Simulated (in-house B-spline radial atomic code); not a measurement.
# Lr¹¹⁺: excited configurations

Wanted: excitation energies of Lr¹¹⁺ as differences of total energies (ΔSCF).

Program: in-house B-spline radial atomic code version 1. Level of theory: Dirac-Hartree-Fock, average of configuration, Fermi nucleus, basis-set limit. These are calculated values, not measurements, unless marked.

### Step 1. The atom as given

| Property | Result |
| --- | --- |
| element | lawrencium (Z = 103) |
| charge | +11 |
| electrons | 92 |
| configuration | [Rn] 5f6 |
| Hamiltonian | Dirac-Coulomb |
| nucleus | Fermi, rms radius 5.947 fm |

The outer shells:

[Rn] 5f6
```
[Rn] core
5f [↑ ][↑ ][↑ ][↑ ][↑ ][↑ ][  ]
```

The boxes draw the filling by Hund's rule, which heavy ions in jj coupling don't follow; these runs average over all states of the configuration.

Settings of the run:

```ini
Z = 103
electrons = 92.0
configuration = [Rn] 5f6
hamiltonian = dirac
method = hf
spin_polarised = False
nucleus = fermi
rms_radius = 5.946506266393366
mass_number = 266
atomic_mass = 266.119874
speed_of_light = 137.035999084
```

The reference is known from an earlier run: -37671.949002 hartree in all. Up to eight levels, counted from the top:

| orbital | occupation | energy (eV) | <r> (bohr) |
| --- | --- | --- | --- |
| 5p3/2 | 4 | -537.45 | 0.6230 |
| 5d3/2 | 4 | -397.41 | 0.6685 |
| 5d5/2 | 6 | -378.31 | 0.6919 |
| 6s1/2 | 2 | -266.56 | 1.067 |
| 6p1/2 | 2 | -229.71 | 1.124 |
| 5f5/2 | 2.57143 | -221.26 | 0.8092 |
| 5f7/2 | 3.42857 | -217.65 | 0.8225 |
| 6p3/2 | 4 | -198.05 | 1.270 |

### Step 2. [Xe] 4f14 5d10 5f6 6s2 6p5 10d1

The settings differ from step 1 so:

```diff
@@ -2,3 +2,3 @@
 electrons = 92.0
-configuration = [Rn] 5f6
+configuration = [Xe] 4f14 5d10 5f6 6s2 6p5 10d1
 hamiltonian = dirac
```

Main fields of the result record, rounded:

```text
{
  "status": "converged",
  "scf [iteration, energy, orbital gradient]": [
    [1, -37619.9801503, 2.8],
    [2, -37658.0258667, 0.825],
    [3, -37664.8419887, 0.225],
    [4, -37665.4255294, 0.0764],
    [5, -37665.4883131, 0.0275],
    [6, -37665.4957411, 0.0073],
    [7, -37665.4963791, 0.000366],
    [8, -37665.49638, 4.73e-05],
    [9, -37665.4963801, 1.42e-06],
    [10, -37665.4963801, 1.5e-07]
  ],
  "energy [hartree]": {"total": -37665.4963801, "kinetic": 49548.6367523, "nuclear": -99670.8753429, "coulomb": 13019.8325224, "exact_exchange": -563.090311871},
  "breit [hartree]": {"gaunt": 64.01791, "retardation": -6.635842, "frequency_dependence": -1.737522},
  "qed [hartree]": {"self_energy": 56.5884, "uehling": -17.09407, "wichmann_kroll": 1.019277},
  "recoil [hartree]": 0.04118165,
  "total_with_corrections [hartree]": -37569.2970375,
  "orbitals [hartree, bohr; first row names the columns]": [
    ["name", "occ", "eps", "<r>"],
    ["1s1/2", 2.0, -5674.8138, 0.011431],
    ["2s1/2", 2.0, -1123.4501, 0.04703],
    ["2p1/2", 2.0, -1087.4519, 0.037391],
    ["2p3/2", 4.0, -836.26622, 0.049206],
    ["3s1/2", 2.0, -303.5049, 0.12326],
    ["3p1/2", 2.0, -286.91592, 0.115],
    ["3p3/2", 4.0, -226.85601, 0.13601],
    ["3d3/2", 4.0, -201.39531, 0.11666],
    ["3d5/2", 6.0, -190.21704, 0.12263],
    ["4s1/2", 2.0, -90.402291, 0.26531],
    ["4p1/2", 2.0, -82.590801, 0.262],
    ["4p3/2", 4.0, -65.864558, 0.30047],
    ["4d3/2", 4.0, -53.660782, 0.29354],
    ["4d5/2", 6.0, -50.730084, 0.3045],
    ["5s1/2", 2.0, -28.276317, 0.53501],
    ["5p1/2", 2.0, -24.870923, 0.54904],
    ["5p3/2", 4.0, -20.350752, 0.62352],
    ["4f5/2", 6.0, -34.664581, 0.28625],
    ["4f7/2", 8.0, -33.846593, 0.29143],
    ["5d3/2", 4.0, -15.202624, 0.66701],
    ["5d5/2", 6.0, -14.499852, 0.69027],
    ["5f5/2", 2.5714, -8.7126299, 0.80339],
    ["5f7/2", 3.4286, -8.5794895, 0.8163],
    ["6s1/2", 2.0, -10.277035, 1.058],
    ["6p1/2", 1.6667, -8.9532519, 1.1137],
    ["6p3/2", 3.3333, -7.7657576, 1.2535],
    ["10d3/2", 0.4, -1.1997013, 7.3058],
    ["10d5/2", 0.6, -1.1865395, 7.3889]
  ],
  "sum_r [bohr^k]": {"-1": 968.0673, "1": 43.76082, "2": 87.14495},
  "energy_minus_base [hartree]": 6.45262158,
  "energy_minus_base_with_corrections [hartree]": 6.4419791
}
```

It took 3 s on 1 thread, shared host.

energy_minus_base is the energy less that of the reference run.

Radial density 4πr²n(r) and radial functions P(r) = rR(r):

```csv
r (bohr),4πr²n,5f7/2,6p3/2,10d5/2
0.00186,83.57,0.0000,0.0076,0.0000
0.00307,126.8,0.0000,0.0180,0.0001
0.00508,164.2,0.0000,0.0410,0.0004
0.00839,169.6,0.0002,0.0867,0.0014
0.0139,149.0,0.0010,0.1614,0.0051
0.0229,171.1,0.0056,0.2335,0.0161
0.0378,204.1,0.0286,0.1868,0.0416
0.0625,167.7,0.1196,-0.1052,0.0748
0.103,204.4,0.3625,-0.3207,0.0561
0.171,134.1,0.6715,0.1820,-0.0657
0.282,142.2,0.4178,0.3251,-0.0745
0.466,57.55,-0.6827,-0.6140,0.1374
0.770,36.83,-1.2348,0.1930,-0.0203
1.27,11.00,-0.5952,1.0987,-0.1672
2.10,0.5284,-0.0728,0.3157,0.2590
3.47,0.08626,-0.0010,0.0083,-0.2974
5.73,0.06540,0.0000,0.0000,0.2664
9.47,0.1648,0.0000,0.0000,-0.4116
15.7,1.488e-05,0.0000,0.0000,-0.0041
25.9,1.327e-09,0.0000,0.0000,0.0000
```

On the record's full grid the radial density has clear maxima near r = 0.0065, 0.038, 0.10, 0.22, 3.5, 7.4 bohr.

X-ray form factor of the spherical density:

| sinθ/λ (1/Å) | f (electrons) |
| --- | --- |
| 0 | 92.000 |
| 0.1 | 89.080 |
| 0.2 | 83.877 |
| 0.3 | 76.835 |
| 0.4 | 69.421 |
| 0.6 | 56.694 |
| 0.8 | 47.521 |
| 1 | 40.724 |
| 1.4 | 31.072 |
| 1.8 | 24.223 |
| 2.5 | 16.626 |
| 4 | 10.743 |
| 6 | 6.233 |

### Step 3. [Xe] 4f13 5d10 5f6 6s2 6p6 6d1

The settings differ from step 2 so:

```diff
@@ -2,3 +2,3 @@
 electrons = 92.0
-configuration = [Xe] 4f14 5d10 5f6 6s2 6p5 10d1
+configuration = [Xe] 4f13 5d10 5f6 6s2 6p6 6d1
 hamiltonian = dirac
```

Results of the run:

```text
{
  "status": "converged",
  "scf [iteration, energy, orbital gradient]": [
    [1, -37592.9841222, 2.79],
    [2, -37634.2291969, 0.844],
    [3, -37643.7324398, 0.239],
    [4, -37644.5053323, 0.0805],
    [5, -37644.5772014, 0.0291],
    [6, -37644.5876064, 0.00798],
    [7, -37644.5885351, 0.00046],
    [8, -37644.5885375, 5.88e-05],
    [9, -37644.5885375, 1.16e-06],
    [10, -37644.5885375, 1.24e-07]
  ],
  "energy [hartree]": {"total": -37644.5885375, "kinetic": 49534.3048855, "nuclear": -99591.8733635, "coulomb": 12972.7816803, "exact_exchange": -559.801739751},
  "breit [hartree]": {"gaunt": 64.03569, "retardation": -6.640438, "frequency_dependence": -1.739685},
  "qed [hartree]": {"self_energy": 56.60191, "uehling": -17.09671, "wichmann_kroll": 1.019442},
  "recoil [hartree]": 0.04119889,
  "total_with_corrections [hartree]": -37548.367123,
  "orbitals [hartree, bohr; first row names the columns]": [
    ["name", "occ", "eps", "<r>"],
    ["1s1/2", 2.0, -5675.6239, 0.011431],
    ["2s1/2", 2.0, -1124.3749, 0.047033],
    ["2p1/2", 2.0, -1088.3508, 0.037394],
    ["2p3/2", 4.0, -837.19994, 0.04921],
    ["3s1/2", 2.0, -304.53518, 0.12325],
    ["3p1/2", 2.0, -287.9395, 0.11499],
    ["3p3/2", 4.0, -227.86985, 0.13597],
    ["3d3/2", 4.0, -202.40223, 0.11663],
    ["3d5/2", 6.0, -191.22567, 0.12259],
    ["4s1/2", 2.0, -91.133401, 0.26471],
    ["4p1/2", 2.0, -83.320012, 0.26132],
    ["4p3/2", 4.0, -66.478836, 0.29944],
    ["4d3/2", 4.0, -54.268144, 0.29226],
    ["4d5/2", 6.0, -51.308657, 0.30308],
    ["5s1/2", 2.0, -28.398419, 0.53096],
    ["5p1/2", 2.0, -24.974396, 0.54371],
    ["5p3/2", 4.0, -20.347946, 0.61648],
    ["4f5/2", 5.5714, -35.376041, 0.28393],
    ["4f7/2", 7.4286, -34.54646, 0.28898],
    ["5d3/2", 4.0, -15.151928, 0.65877],
    ["5d5/2", 6.0, -14.424482, 0.68146],
    ["5f5/2", 2.5714, -8.5561107, 0.78691],
    ["5f7/2", 3.4286, -8.4128315, 0.79951],
    ["6s1/2", 2.0, -10.060272, 1.052],
    ["6p1/2", 2.0, -8.6872996, 1.1075],
    ["6p3/2", 4.0, -7.4792365, 1.2495],
    ["6d3/2", 0.4, -5.7828785, 1.4254],
    ["6d5/2", 0.6, -5.6376312, 1.4683]
  ],
  "sum_r [bohr^k]": {"-1": 967.3003, "1": 38.44872, "2": 30.21343},
  "energy_minus_base [hartree]": 27.3604641,
  "energy_minus_base_with_corrections [hartree]": 27.3718936
}
```

It took 2.7 s on 1 thread, shared host.

### Step 4. Configuration [Xe] 4f14 5d9 5f6 6s2 6p6 6d1

The settings differ from step 3 so:

```diff
@@ -2,3 +2,3 @@
 electrons = 92.0
-configuration = [Xe] 4f13 5d10 5f6 6s2 6p6 6d1
+configuration = [Xe] 4f14 5d9 5f6 6s2 6p6 6d1
 hamiltonian = dirac
```

Results of the run:

```text
{
  "status": "converged",
  "scf [iteration, energy, orbital gradient]": [
    [1, -37617.4540072, 2.79],
    [2, -37655.3150553, 0.789],
    [3, -37662.8271058, 0.219],
    [4, -37663.4664658, 0.076],
    [5, -37663.5329055, 0.026],
    [6, -37663.5410679, 0.00798],
    [7, -37663.5418553, 0.000405],
    [8, -37663.5418572, 5.65e-05],
    [9, -37663.5418572, 1.02e-06]
  ],
  "energy [hartree]": {"total": -37663.5418572, "kinetic": 49548.6446687, "nuclear": -99684.5561125, "coulomb": 13034.5441158, "exact_exchange": -562.174529264},
  "breit [hartree]": {"gaunt": 64.02112, "retardation": -6.636158, "frequency_dependence": -1.738431},
  "qed [hartree]": {"self_energy": 56.59252, "uehling": -17.09495, "wichmann_kroll": 1.019337},
  "recoil [hartree]": 0.04119051,
  "total_with_corrections [hartree]": -37567.337233,
  "orbitals [hartree, bohr; first row names the columns]": [
    ["name", "occ", "eps", "<r>"],
    ["1s1/2", 2.0, -5674.6985, 0.011431],
    ["2s1/2", 2.0, -1123.3573, 0.04703],
    ["2p1/2", 2.0, -1087.3575, 0.037391],
    ["2p3/2", 4.0, -836.17354, 0.049206],
    ["3s1/2", 2.0, -303.39684, 0.12326],
    ["3p1/2", 2.0, -286.81054, 0.11499],
    ["3p3/2", 4.0, -226.74611, 0.136],
    ["3d3/2", 4.0, -201.28666, 0.11666],
    ["3d5/2", 6.0, -190.10727, 0.12263],
    ["4s1/2", 2.0, -90.272885, 0.26528],
    ["4p1/2", 2.0, -82.461234, 0.26196],
    ["4p3/2", 4.0, -65.731532, 0.3004],
    ["4d3/2", 4.0, -53.520864, 0.29378],
    ["4d5/2", 6.0, -50.588996, 0.30476],
    ["5s1/2", 2.0, -28.073111, 0.53378],
    ["5p1/2", 2.0, -24.647702, 0.54696],
    ["5p3/2", 4.0, -20.094834, 0.62051],
    ["4f5/2", 6.0, -34.530143, 0.28611],
    ["4f7/2", 8.0, -33.711614, 0.29128],
    ["5d3/2", 3.6, -14.973959, 0.66404],
    ["5d5/2", 5.4, -14.264113, 0.68681],
    ["5f5/2", 2.5714, -8.4230507, 0.7979],
    ["5f7/2", 3.4286, -8.2846769, 0.81051],
    ["6s1/2", 2.0, -10.009954, 1.0571],
    ["6p1/2", 2.0, -8.6434463, 1.1131],
    ["6p3/2", 4.0, -7.4463266, 1.255],
    ["6d3/2", 0.4, -5.7537365, 1.4331],
    ["6d5/2", 0.6, -5.6095018, 1.4762]
  ],
  "sum_r [bohr^k]": {"-1": 968.2001, "1": 38.31076, "2": 30.20617},
  "energy_minus_base [hartree]": 8.40714442,
  "energy_minus_base_with_corrections [hartree]": 8.40178363
}
```

Run time: 2.5 s. Hardware: 1 thread, shared host.

### Step 5. Configuration [Xe] 4f13 5d10 5f6 6s2 6p6 9g1

The settings differ from step 4 so:

```diff
@@ -2,3 +2,3 @@
 electrons = 92.0
-configuration = [Xe] 4f14 5d9 5f6 6s2 6p6 6d1
+configuration = [Xe] 4f13 5d10 5f6 6s2 6p6 9g1
 hamiltonian = dirac
```

Results of the run:

```text
{
  "status": "converged",
  "scf [iteration, energy, orbital gradient]": [
    [1, -37587.1044523, 2.79],
    [2, -37630.7702398, 0.83],
    [3, -37639.1135708, 0.246],
    [4, -37639.8306408, 0.0879],
    [5, -37639.905121, 0.0267],
    [6, -37639.914647, 0.0078],
    [7, -37639.915387, 0.000485],
    [8, -37639.9153895, 5.61e-05],
    [9, -37639.9153895, 1.38e-06],
    [10, -37639.9153895, 1.22e-07]
  ],
  "energy [hartree]": {"total": -37639.9153895, "kinetic": 49529.9248772, "nuclear": -99535.3014091, "coulomb": 12924.8990599, "exact_exchange": -559.437917426},
  "breit [hartree]": {"gaunt": 64.03324, "retardation": -6.639948, "frequency_dependence": -1.739815},
  "qed [hartree]": {"self_energy": 56.60306, "uehling": -17.09704, "wichmann_kroll": 1.019462},
  "recoil [hartree]": 0.041197,
  "total_with_corrections [hartree]": -37543.6952364,
  "orbitals [hartree, bohr; first row names the columns]": [
    ["name", "occ", "eps", "<r>"],
    ["1s1/2", 2.0, -5676.1777, 0.011431],
    ["2s1/2", 2.0, -1124.9302, 0.047033],
    ["2p1/2", 2.0, -1088.9063, 0.037393],
    ["2p3/2", 4.0, -837.7547, 0.04921],
    ["3s1/2", 2.0, -305.08007, 0.12325],
    ["3p1/2", 2.0, -288.48528, 0.11499],
    ["3p3/2", 4.0, -228.41334, 0.13597],
    ["3d3/2", 4.0, -202.94739, 0.11663],
    ["3d5/2", 6.0, -191.77018, 0.12259],
    ["4s1/2", 2.0, -91.66671, 0.2647],
    ["4p1/2", 2.0, -83.853063, 0.2613],
    ["4p3/2", 4.0, -67.009963, 0.29942],
    ["4d3/2", 4.0, -54.798275, 0.29224],
    ["4d5/2", 6.0, -51.838228, 0.30305],
    ["5s1/2", 2.0, -28.91407, 0.53083],
    ["5p1/2", 2.0, -25.488181, 0.54359],
    ["5p3/2", 4.0, -20.85895, 0.61625],
    ["4f5/2", 5.5714, -35.908005, 0.28388],
    ["4f7/2", 7.4286, -35.07816, 0.28893],
    ["5d3/2", 4.0, -15.658958, 0.65831],
    ["5d5/2", 6.0, -14.930404, 0.6809],
    ["5f5/2", 2.5714, -9.0567888, 0.78384],
    ["5f7/2", 3.4286, -8.9128326, 0.79627],
    ["6s1/2", 2.0, -10.528715, 1.0466],
    ["6p1/2", 2.0, -9.1379122, 1.1],
    ["6p3/2", 4.0, -7.9052949, 1.2384],
    ["9g7/2", 0.44444, -1.0112752, 7.9977],
    ["9g9/2", 0.55556, -1.0106263, 8.0035]
  ],
  "sum_r [bohr^k]": {"-1": 966.7511, "1": 44.90183, "2": 100.4915},
  "energy_minus_base [hartree]": 32.0336121,
  "energy_minus_base_with_corrections [hartree]": 32.0437802
}
```

It took 3.1 s on 1 thread, shared host.

### Step 6. [Rn] 5f5 6d1

The settings differ from step 5 so:

```diff
@@ -2,3 +2,3 @@
 electrons = 92.0
-configuration = [Xe] 4f13 5d10 5f6 6s2 6p6 9g1
+configuration = [Rn] 5f5 6d1
 hamiltonian = dirac
```

Results of the run:

```text
{
  "status": "converged",
  "scf [iteration, energy, orbital gradient]": [
    [1, -37626.6190819, 2.79],
    [2, -37662.3284124, 0.71],
    [3, -37668.9794404, 0.213],
    [4, -37669.5516712, 0.0709],
    [5, -37669.6120332, 0.0253],
    [6, -37669.6192981, 0.0071],
    [7, -37669.6199737, 0.000376],
    [8, -37669.6199753, 4.78e-05],
    [9, -37669.6199753, 8.78e-07]
  ],
  "energy [hartree]": {"total": -37669.6199753, "kinetic": 49555.1105838, "nuclear": -99707.4943911, "coulomb": 13046.2989424, "exact_exchange": -563.535110409},
  "breit [hartree]": {"gaunt": 64.0391, "retardation": -6.638955, "frequency_dependence": -1.738472},
  "qed [hartree]": {"self_energy": 56.59188, "uehling": -17.09452, "wichmann_kroll": 1.019311},
  "recoil [hartree]": 0.0411872,
  "total_with_corrections [hartree]": -37573.4004381,
  "orbitals [hartree, bohr; first row names the columns]": [
    ["name", "occ", "eps", "<r>"],
    ["1s1/2", 2.0, -5674.4703, 0.011431],
    ["2s1/2", 2.0, -1123.1488, 0.047031],
    ["2p1/2", 2.0, -1087.1423, 0.037392],
    ["2p3/2", 4.0, -835.96866, 0.049208],
    ["3s1/2", 2.0, -303.248, 0.12326],
    ["3p1/2", 2.0, -286.65684, 0.115],
    ["3p3/2", 4.0, -226.60013, 0.13601],
    ["3d3/2", 4.0, -201.13303, 0.11666],
    ["3d5/2", 6.0, -189.95664, 0.12263],
    ["4s1/2", 2.0, -90.14509, 0.26529],
    ["4p1/2", 2.0, -82.334552, 0.26197],
    ["4p3/2", 4.0, -65.60504, 0.30043],
    ["4d3/2", 4.0, -53.399497, 0.2935],
    ["4d5/2", 6.0, -50.46821, 0.30445],
    ["5s1/2", 2.0, -28.003357, 0.53436],
    ["5p1/2", 2.0, -24.593254, 0.54765],
    ["5p3/2", 4.0, -20.055437, 0.62127],
    ["4f5/2", 6.0, -34.399695, 0.28622],
    ["4f7/2", 8.0, -33.5814, 0.29139],
    ["5d3/2", 4.0, -14.882819, 0.66551],
    ["5d5/2", 6.0, -14.174338, 0.6885],
    ["6s1/2", 2.0, -9.9838278, 1.0589],
    ["6p1/2", 2.0, -8.6199328, 1.1152],
    ["6p3/2", 4.0, -7.4289597, 1.2574],
    ["5f5/2", 2.1429, -8.3915483, 0.80016],
    ["5f7/2", 2.8571, -8.2551762, 0.81286],
    ["6d3/2", 0.4, -5.7424593, 1.4359],
    ["6d5/2", 0.6, -5.5991934, 1.4789]
  ],
  "sum_r [bohr^k]": {"-1": 968.4228, "1": 38.23595, "2": 30.08677},
  "energy_minus_base [hartree]": 2.32902631,
  "energy_minus_base_with_corrections [hartree]": 2.33857852
}
```

Run time: 2.4 s. Hardware: 1 thread, shared host.

### Step 7. The excitation energies

| net move | configuration | energy above the reference (eV) | with Breit, QED, recoil (eV) | largest <r> (bohr) |
| --- | --- | --- | --- | --- |
| 5f → 6d | [Rn] 5f5 6d1 | 63.376 | 63.636 | 1.48 |
| 6p → 10d | [Xe] 4f14 5d10 5f6 6s2 6p5 10d1 | 175.58 | 175.30 | 7.39 |
| 5d → 6d | [Xe] 4f14 5d9 5f6 6s2 6p6 6d1 | 228.77 | 228.62 | 1.48 |
| 4f → 6d | [Xe] 4f13 5d10 5f6 6s2 6p6 6d1 | 744.52 | 744.83 | 1.47 |
| 4f → 9g | [Xe] 4f13 5d10 5f6 6s2 6p6 9g1 | 871.68 | 871.96 | 8.00 |

Quantum defects of the promoted electron, δ = n − ζ/√(−2ε) with ζ = 12 and ε its orbital energy in hartree:

| promotion | δ |
| --- | --- |
| 6p → 10d | 2.227 |
| 4f → 9g | 0.561 |

What this shows: The lowest of them is 5f → 6d at 63.376 eV and the highest 4f → 9g at 871.68 eV. 3 of them lie more than 2 % above the ionisation threshold that Koopmans' theorem gives (198.05 eV), where such states can decay by emitting an electron. Two partly filled shells share a symmetry and can mix in the average, which may lower the energy, for: 5d → 6d; 4f → 6d; 4f → 9g. These are averages over configurations, without correlation, not spectroscopic levels.
